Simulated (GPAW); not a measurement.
Write an ASE script for GPAW 26.7.0 that does the following.

| Quantity | Value |
| --- | --- |
| Task | relaxation of cell and atoms |
| Functional | PBEsol |
| Dispersion | D4 |
| Potentials or basis | PAW data sets generated in the run's folder for this functional |
| Cutoff | 600 eV |
| Basis | pw |
| k mesh | 6 × 6 × 6 |
| Occupations | fermi-dirac, width 0.05 eV |
| Spin | no spin polarisation |
| Maxiter | 150 |
| Optimizer | BFGS |
| Fmax | 0.02 eV/Å |
| Max steps | 60 |
| Convergence | density=1e-05 forces=0.0001 |

The system is Sn3Te.

```
Te Sn
1.0
     4.86562    0.00000    0.00000
     0.00000    4.86562    0.00000
     0.00000    0.00000    4.86562
Te Sn
1 3
Direct
  0.00000 0.00000 0.00000
  0.00000 0.50000 0.50000
  0.50000 0.00000 0.50000
  0.50000 0.50000 0.00000
```

The cell comes from a database or a generator and needn't be the stable form of this composition.

One way to write it, as run:

run.py

```python
from ase import Atoms
from ase.calculators.mixing import SumCalculator
from ase.filters import FrechetCellFilter
from ase.io import write
from ase.optimize import BFGS
from dftd4.ase import DFTD4
from gpaw import GPAW, PW, setup_paths

setup_paths.insert(0, '.')

atoms = Atoms(['Te', 'Sn', 'Sn', 'Sn'],
              cell=[[4.865622, 0.0, 0.0],
                    [0.0, 4.865622, 0.0],
                    [0.0, 0.0, 4.865622]],
              scaled_positions=[[0.0, 0.0, 0.0],
                                [0.0, 0.5, 0.5],
                                [0.5, 0.0, 0.5],
                                [0.5, 0.5, 0.0]],
              pbc=True)

calc = GPAW(mode=PW(600),
            xc='PBEsol',
            kpts={'size': (6, 6, 6), 'gamma': True},
            occupations={'name': 'fermi-dirac', 'width': 0.05},
            nbands=38,
            convergence={'density': 1e-05, 'forces': 0.0001},
            maxiter=150,
            txt='gpaw.txt')
atoms.calc = SumCalculator([calc, DFTD4(method='pbesol')])
opt = BFGS(FrechetCellFilter(atoms), trajectory='relax.traj', logfile='-')
done = opt.run(fmax=0.02, steps=60)
calc.write('gs.gpw')
write('result.traj', atoms)
print('Converged:', done)
print('Cell:', atoms.cell.cellpar().round(4))
print('Volume:', round(atoms.get_volume(), 4))
print(atoms.get_scaled_positions().round(5))
```

Potentials or basis: PAW data sets generated in the run's folder for this functional, pw.

Run with:

```console
$ gpaw-setup -f PBEsol Sn Te
$ OMP_NUM_THREADS=1 python run.py
```

Results of the run:

| Quantity | Value |
| --- | --- |
| Relaxed volume | 26.38 Å³/atom |
| Relaxed cell | a = 4.726 Å, b = 4.726 Å, c = 4.726 Å, α = 90.00°, β = 90.00°, γ = 90.00° |
| Space group after relaxing (to 0.05 Å) | Pm-3m (No. 221) |
| Energy gained by relaxing | 31.8 meV/atom |
| Ionic steps | 4 |
| Pressure after relaxing | 0.0 GPa |
| Band gap on the k mesh | none (metal or under the smearing width) |
| Dispersion energy per atom | -0.275 eV |

Caveat: the real-space grid changes only in steps as the cell moves; pairwise dispersion overbinds metals, which lowers pressure and volume.

Wall time 2.5 min on 1 thread of Arm Neoverse V2 (shared host), peak memory 0.29 GiB.
